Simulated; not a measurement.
**CH7BSn: one molecule under many settings**

How do the results and run time of CH7BSn respond when the settings are drawn wide?

The runs use an electronic-structure code, Gaussian basis; the settings change from run to run.

1 further run of the same task is left out (for a known fault of the program).

### Step 1. The molecule

An earlier PBE0-D4 in a triple-zeta def2 set relaxation fixed the geometry. Sn takes a core potential in def2 sets; no spin-orbit term is included.

SMILES `B[CH2][SnH3]`, 10 atoms, charge 0, spin multiplicity 1.

Atoms are counted from 1 here; the program's logs count them from 0.

Bond lengths: B1–C2 1.513 Å, B1–H4 1.200 Å, B1–H5 1.200 Å, C2–Sn3 2.206 Å, C2–H6 1.089 Å, C2–H7 1.089 Å, Sn3–H8 1.704 Å, Sn3–H9 1.706 Å, Sn3–H10 1.704 Å. Angles: C2–B1–H4 120.5°, C2–B1–H5 120.5°, H4–B1–H5 118.8°, B1–C2–Sn3 94.2°, B1–C2–H6 119.2°, B1–C2–H7 119.2°, Sn3–C2–H6 103.3°, Sn3–C2–H7 103.4°, H6–C2–H7 112.3°, C2–Sn3–H8 107.1°, C2–Sn3–H9 112.6°, C2–Sn3–H10 107.2°, H8–Sn3–H9 109.4°, H8–Sn3–H10 111.1°, H9–Sn3–H10 109.4°.

### Step 2. LC-wPBE/def2-TZVPD

in.yaml reads:

```yaml
crystal:
  periodic: [false, false, false]
  atoms:
    - {symbol: B, position_ang: [-1.224960, 0.543297, -0.666123]}
    - {symbol: C, position_ang: [0.263986, 0.463663, -0.925693]}
    - {symbol: Sn, position_ang: [0.696074, -0.624354, 0.944593]}
    - {symbol: H, position_ang: [-1.952070, -0.346358, -1.011802]}
    - {symbol: H, position_ang: [-1.684255, 1.448875, -0.026866]}
    - {symbol: H, position_ang: [0.868521, 1.365674, -0.836785]}
    - {symbol: H, position_ang: [0.634193, -0.208310, -1.699235]}
    - {symbol: H, position_ang: [1.419405, -2.104163, 0.508344]}
    - {symbol: H, position_ang: [-0.707156, -0.929105, 1.865242]}
    - {symbol: H, position_ang: [1.769364, 0.339681, 1.851325]}
basis:
  gaussian: {orbitals: def2-TZVPD}
hamiltonian: {xc: {name: LC-wPBE}}
```

On the command line:

```sh
> dft run in.yaml --threads 2 --pin off --events-out ev --progress --plain --max-ram 4352MiB
```

What it wrote:

```text
Functional definition: LC-wPBE
  name "LC-wPBE"
  cite "Vydrov & Scuseria, J. Chem. Phys. 125, 234109 (2006) doi:10.1063/1.2409292"
  cite "Heyd & Scuseria, J. Chem. Phys. 120, 7274 (2004) doi:10.1063/1.1668634"
  cite "Ernzerhof & Perdew, J. Chem. Phys. 109, 3313 (1998) doi:10.1063/1.476928"
  cite "Perdew, Burke & Ernzerhof, Phys. Rev. Lett. 77, 3865 (1996) doi:10.1103/PhysRevLett.77.3865"
  parent pbe
  parameter omega = 0.4/bohr
  exchange = pbe_x_sr(omega) + exact_x_lr(omega)
  correlation = pbe_c
1100 factors; their error is unknown
611 factors; integrals over basis functions are off by at most 1.3e-5 eV
mean field evaluation 1: about -7654.9329 eV, gradient 3.8e1 eV
mean field evaluation 2: about -7656.3991 eV, gradient 2.9e1 eV
mean field evaluation 4: about -7658.3749 eV, gradient 8.6e-1 eV
mean field evaluation 8: about -7658.3538 eV, gradient 3.1e-1 eV
mean field evaluation 16: about -7658.3539 eV, gradient 7.0e-5 eV
mean field -7658.35392809 eV, -281.4393158385 hartree, gradient 7.0e-5 eV, S^2 0.000000; 0 other end points of the search recorded, 0 dependent functions left out
reference -7658.35392810 eV, -281.4393158389 hartree; 20, 20 occupied and 173, 173 virtual orbitals, 1100 factors
Total energy: -7658.35392810 eV, -281.4393158389 hartree
```

Wall time 3.5 s (2 threads of Arm Neoverse V1, shared host).

### Step 3. wB97M-V/def2-SVPD

This run has atoms shaken by 0.08 Å.

in.yaml reads:

```yaml
crystal:
  periodic: [false, false, false]
  atoms:
    - {symbol: B, position_ang: [-1.140533, 0.486866, -0.668733]}
    - {symbol: C, position_ang: [0.229798, 0.565146, -0.944641]}
    - {symbol: Sn, position_ang: [0.656216, -0.613976, 1.017113]}
    - {symbol: H, position_ang: [-2.019623, -0.369459, -1.038442]}
    - {symbol: H, position_ang: [-1.695412, 1.323020, 0.126690]}
    - {symbol: H, position_ang: [0.806472, 1.220123, -0.758862]}
    - {symbol: H, position_ang: [0.523356, -0.173801, -1.627753]}
    - {symbol: H, position_ang: [1.357633, -2.040617, 0.512474]}
    - {symbol: H, position_ang: [-0.595275, -0.885930, 1.931951]}
    - {symbol: H, position_ang: [1.810182, 0.292028, 1.916322]}
basis:
  gaussian: {orbitals: def2-SVPD}
hamiltonian: {xc: {name: wB97M-V}}
output: {forces: true}
```

Same command.

What it wrote:

```text
Functional definition: wB97M-V
  name "wB97M-V"
  cite "Mardirossian & Head-Gordon, J. Chem. Phys. 144, 214110 (2016) doi:10.1063/1.4952647"
  cite "Becke, J. Chem. Phys. 107, 8554 (1997) doi:10.1063/1.475007"
  cite "Vydrov & Van Voorhis, J. Chem. Phys. 133, 244103 (2010) doi:10.1063/1.3521275"
  # Of w^i u^j: cxij and so on, Table III.
  parameter omega = 0.3/bohr
  parameter cx = 0.15
  parameter cx01 = 1.007
  parameter cx10 = 0.259
  parameter css00 = 0.443
  parameter css04 = -1.437
  parameter css10 = -4.535
  parameter css20 = -3.390
  parameter css43 = 4.278
  parameter cos00 = 1.000
  parameter cos10 = 1.358
  parameter cos20 = 2.924
  parameter cos21 = -8.812
  parameter cos60 = -1.390
  parameter cos61 = 9.142
  parameter b = 6.0
  parameter c = 0.01
  gx(w, u) = 1 - cx + cx01*u + cx10*w
  gss(w, u) = css00 + css04*u^4 + css10*w + css20*w^2 + css43*w^4*u^3
  gos(w, u) = cos00 + cos10*w + (cos20 + cos21*u)*w^2 + (cos60 + cos61*u)*w^6
  exchange = spin_sum(e_x_unif_sr(omega)*gx(b97_w, b97_u_x)) + cx*exact_x_sr(omega) + exact_x_lr(omega)
  correlation = spin_sum(e_c_pw_mod_same_spin*gss(b97_w, b97_u_same))
      + integral(e_c_pw_mod_opposite_spin*gos(b97_w_opposite, b97_u_opposite)) + vv10(b, c)
1380 factors; integrals over basis functions are off by at most 8.7e-4 eV
488 factors; integrals over basis functions are off by at most 4.8e-6 eV
mean field evaluation 1: about -7647.4598 eV, gradient 4.0e1 eV
mean field evaluation 2: about -7648.7765 eV, gradient 3.3e1 eV
mean field evaluation 4: about -7651.5332 eV, gradient 4.0e-1 eV
mean field evaluation 8: about -7651.5474 eV, gradient 4.0e-2 eV
mean field evaluation 16: about -7651.5474 eV, gradient 3.3e-5 eV
mean field -7651.54736994 eV, -281.1891794402 hartree, gradient 3.3e-5 eV, S^2 0.000000; 0 other end points of the search recorded, 0 dependent functions left out
the calculation of the forces begins
reference -7651.54742856 eV, -281.1891815945 hartree; 20, 20 occupied and 108, 108 virtual orbitals, 1380 factors
Total energy: -7651.54742856 eV, -281.1891815945 hartree
Atom 0 at    -1.140533     0.486866    -0.668733 Å, force    -6.151567     0.610374     2.021040 eV/Å
Atom 1 at     0.229798     0.565146    -0.944641 Å, force    -4.557908    -9.452679    -1.668912 eV/Å
Atom 2 at     0.656216    -0.613976     1.017113 Å, force     1.494963     0.949205    -1.340976 eV/Å
Atom 3 at    -2.019623    -0.369459    -1.038442 Å, force     1.406825     0.632375     0.176431 eV/Å
Atom 4 at    -1.695412     1.323020     0.126690 Å, force     0.601364    -0.628589    -0.741323 eV/Å
Atom 5 at     0.806472     1.220123    -0.758862 Å, force     7.960921     9.649883     2.245470 eV/Å
Atom 6 at     0.523356    -0.173801    -1.627753 Å, force     1.128321    -0.954110    -1.461458 eV/Å
Atom 7 at     1.357633    -2.040617     0.512474 Å, force     0.206152    -0.423615    -0.220952 eV/Å
Atom 8 at    -0.595275    -0.885930     1.931951 Å, force    -1.901111    -0.397017     1.297653 eV/Å
Atom 9 at     1.810182     0.292028     1.916322 Å, force    -0.187959     0.014174    -0.306973 eV/Å
Dipole moment:     0.404130    -0.145543     0.140982 e Å
```

It took 13 s on 2 threads of Arm Neoverse V1, shared host.

Largest force 12.710 eV/Å, dipole 2.17 D.

### Step 4. PBE-QIDH/def2-mTZVP

Options: charge +1, multiplicity 2.

in.yaml reads:

```yaml
crystal:
  periodic: [false, false, false]
  atoms:
    - {symbol: B, position_ang: [-1.224960, 0.543297, -0.666123]}
    - {symbol: C, position_ang: [0.263986, 0.463663, -0.925693]}
    - {symbol: Sn, position_ang: [0.696074, -0.624354, 0.944593]}
    - {symbol: H, position_ang: [-1.952070, -0.346358, -1.011802]}
    - {symbol: H, position_ang: [-1.684255, 1.448875, -0.026866]}
    - {symbol: H, position_ang: [0.868521, 1.365674, -0.836785]}
    - {symbol: H, position_ang: [0.634193, -0.208310, -1.699235]}
    - {symbol: H, position_ang: [1.419405, -2.104163, 0.508344]}
    - {symbol: H, position_ang: [-0.707156, -0.929105, 1.865242]}
    - {symbol: H, position_ang: [1.769364, 0.339681, 1.851325]}
basis:
  gaussian: {orbitals: def2-mTZVP}
total_charge: 1
magnetization: {spin_polarized: true, initial_magnetization: 1}
hamiltonian: {xc: {name: PBE-QIDH}}
output: {forces: true}
```

Same command.

What it wrote:

```text
Functional definition: PBE-QIDH
  name "PBE-QIDH"
  cite "Brémond, Sancho-García, Pérez-Jiménez & Adamo, J. Chem. Phys. 141, 031101 (2014) doi:10.1063/1.4890314"
  cite "Perdew, Burke & Ernzerhof, Phys. Rev. Lett. 77, 3865 (1996) doi:10.1103/PhysRevLett.77.3865"
  parameter a = 3^(-1/3)
  parameter c = 1/3
  exchange = (1 - a)*pbe_x + a*exact_x
  correlation = (1 - c)*pbe_c + c*(mp2_os + mp2_ss)
1038 factors; integrals over basis functions are off by at most 9.9e-4 eV
mean field evaluation 1: about -7623.0313 eV, gradient 4.0e1 eV
mean field evaluation 2: about -7623.1519 eV, gradient 4.0e1 eV
mean field evaluation 4: about -7631.3479 eV, gradient 1.0e1 eV
mean field evaluation 8: about -7632.2232 eV, gradient 4.3e-1 eV
mean field evaluation 16: about -7633.2364 eV, gradient 5.3e0 eV
mean field evaluation 32: about -7629.8857 eV, gradient 4.3e0 eV
mean field -7633.69636100 eV, -280.5331669617 hartree, gradient 2.1e-6 eV, S^2 0.759522; 2 other end points of the search recorded, 0 dependent functions left out
6 core orbitals not correlated: weight in the atoms' cores, before any rotation towards them, 1.000 or more for the frozen orbitals, at most 0.000 for the correlated occupied ones
reference -7633.69637740 eV, -280.5331675644 hartree; 14, 13 occupied and 75, 76 virtual orbitals, 1038 factors
second order -9.99667578 eV of doubles, -0.00000000 eV of singles
the calculation of the forces begins
Total energy: -7637.02860266 eV, -280.6556245840 hartree
Atom 0 at    -1.224960     0.543297    -0.666123 Å, force    -3.251368    -0.273948     1.384969 eV/Å
Atom 1 at     0.263986     0.463663    -0.925693 Å, force     2.114133     0.903346    -2.228021 eV/Å
Atom 2 at     0.696074    -0.624354     0.944593 Å, force     0.644474    -1.654062     2.852181 eV/Å
Atom 3 at    -1.952070    -0.346358    -1.011802 Å, force     0.451241     0.327336    -0.152988 eV/Å
Atom 4 at    -1.684255     1.448875    -0.026866 Å, force     0.380597    -0.143756    -0.408678 eV/Å
Atom 5 at     0.868521     1.365674    -0.836785 Å, force     0.059338    -0.153645    -0.012862 eV/Å
Atom 6 at     0.634193    -0.208310    -1.699235 Å, force     0.093149     0.075423     0.114130 eV/Å
Atom 7 at     1.419405    -2.104163     0.508344 Å, force    -0.131199     0.260991    -0.558480 eV/Å
Atom 8 at    -0.707156    -0.929105     1.865242 Å, force    -0.242411     0.301257    -0.485204 eV/Å
Atom 9 at     1.769364     0.339681     1.851325 Å, force    -0.117954     0.357058    -0.505048 eV/Å
Dipole moment:    -0.005502     0.284146    -0.518034 e Å
```

Wall time 13 s (2 threads of Arm Neoverse V1, shared host).

Largest force 3.545 eV/Å, ⟨S²⟩ 0.760.

### Step 5. PBEsol/def2-SVP

Set apart from the defaults: coordinates scaled by 1.25, D3(BJ) dispersion.

in.yaml reads:

```yaml
crystal:
  periodic: [false, false, false]
  atoms:
    - {symbol: B, position_ang: [-1.531200, 0.679121, -0.832654]}
    - {symbol: C, position_ang: [0.329983, 0.579579, -1.157116]}
    - {symbol: Sn, position_ang: [0.870093, -0.780443, 1.180741]}
    - {symbol: H, position_ang: [-2.440088, -0.432948, -1.264752]}
    - {symbol: H, position_ang: [-2.105318, 1.811094, -0.033583]}
    - {symbol: H, position_ang: [1.085651, 1.707093, -1.045981]}
    - {symbol: H, position_ang: [0.792741, -0.260387, -2.124044]}
    - {symbol: H, position_ang: [1.774256, -2.630204, 0.635430]}
    - {symbol: H, position_ang: [-0.883945, -1.161381, 2.331552]}
    - {symbol: H, position_ang: [2.211705, 0.424602, 2.314157]}
basis:
  gaussian: {orbitals: def2-SVP}
hamiltonian: {xc: {name: PBEsol}, dispersion: d3bj}
output: {forces: true}
```

Same command.

What it wrote:

```text
Functional definition: PBEsol
  name "PBEsol"
  cite "Perdew et al., Phys. Rev. Lett. 100, 136406 (2008) doi:10.1103/PhysRevLett.100.136406"
  cite "Perdew, Burke & Ernzerhof, Phys. Rev. Lett. 77, 3865 (1996) doi:10.1103/PhysRevLett.77.3865"
  parent pbesol
  exchange = pbesol_x
  correlation = pbesol_c
1009 factors; their error is unknown
mean field evaluation 1: about -7625.4852 eV, gradient 4.3e1 eV
mean field evaluation 2: about -7579.5564 eV, gradient 1.0e2 eV
mean field evaluation 4: about -7630.1542 eV, gradient 1.4e1 eV
mean field evaluation 8: about -7631.1077 eV, gradient 1.1e-1 eV
mean field evaluation 16: about -7631.0781 eV, gradient 9.1e-4 eV
mean field -7631.07814398 eV, -280.4369492607 hartree, gradient 3.6e-5 eV, S^2 0.000000; 0 other end points of the search recorded, 0 dependent functions left out
the calculation of the forces begins
reference -7631.07819099 eV, -280.4369509884 hartree; 20, 20 occupied and 69, 69 virtual orbitals, 1009 factors
Total energy: -7631.18440723 eV, -280.4408543631 hartree
Atom 0 at    -1.531200     0.679121    -0.832654 Å, force     1.133821    -0.248937     0.145265 eV/Å
Atom 1 at     0.329983     0.579579    -1.157116 Å, force    -0.418834     0.227712    -0.297420 eV/Å
Atom 2 at     0.870093    -0.780443     1.180741 Å, force     0.028325    -0.006262     0.001735 eV/Å
Atom 3 at    -2.440088    -0.432948    -1.264752 Å, force     2.091857     2.384339     0.902869 eV/Å
Atom 4 at    -2.105318     1.811094    -0.033583 Å, force     1.372182    -2.439509    -1.743728 eV/Å
Atom 5 at     1.085651     1.707093    -1.045981 Å, force    -2.309589    -3.462493    -0.275657 eV/Å
Atom 6 at     0.792741    -0.260387    -2.124044 Å, force    -1.418549     2.522380     3.004422 eV/Å
Atom 7 at     1.774256    -2.630204     0.635430 Å, force    -0.937206     1.924157     0.610025 eV/Å
Atom 8 at    -0.883945    -1.161381     2.331552 Å, force     1.855489     0.388168    -1.190685 eV/Å
Atom 9 at     2.211705     0.424602     2.314157 Å, force    -1.397496    -1.289556    -1.156825 eV/Å
Dipole moment:     0.192804    -0.003602    -0.045658 e Å
```

Run time: 1.3 s. Hardware: 2 threads of Arm Neoverse V1, shared host.

Largest force 4.171 eV/Å, dipole 0.95 D.

(Part 1 of 2 ends here.)
